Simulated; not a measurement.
## TaCo: the effect of functional

The system is TaCo.

```xyz
2
Lattice="3.0684 0.0000 0.0000 0.0000 3.0684 0.0000 0.0000 0.0000 3.0684" Properties=species:S:1:pos:R:3 pbc="T T T"
Ta    0.0000    0.0000    0.0000
Co    1.5342    1.5342    1.5342
```

The cell comes from a database or a generator and needn't be the stable form of this composition.

Alike in all runs:

* Program: an electronic-structure code
* Task: band structure
* Potentials or basis: built-in PAW
* k mesh: 5 × 5 × 5
* Occupations: fermi-dirac, width 0.05 eV
* Spin: collinear spin, ferromagnetic start
* Starting moments: [0.0, 2.0] μB

```tsv
functional	cutoff	pressure (GPa)	moment (μB)
LDA	420 eV (not typed: the program's choice for these potentials)	?	?
PBEsol	420 eV (not typed: the program's choice for these potentials)	-6.6	1.63
r2SCAN	500 eV (not typed: the program's choice for these potentials)	0.2	1.85
```

Problem. What does the run with functional LDA give?

Solution. Pressure -14.5 GPa; moment 1.18 μB.

Caveats: all runs use coarse meshes; the PAW data sets come from PBE, with cores solved anew for the run's functional, which leaves a small shift of forces and pressure; the magnetic or orbital state may not be the lowest (some runs).

Wall-clock times with 2 atoms in the input: PBEsol band structure, 0.91 s on 2 threads of AMD EPYC 9R45 (Zen 5); r2SCAN band structure, 1.7 s on 2 threads of AMD EPYC 9R45 (Zen 5); LDA band structure, 2.4 s on 2 threads of Arm Neoverse V2. This isn't a like-for-like benchmark. The hosts were shared, so the times are rough. The program was a development build.
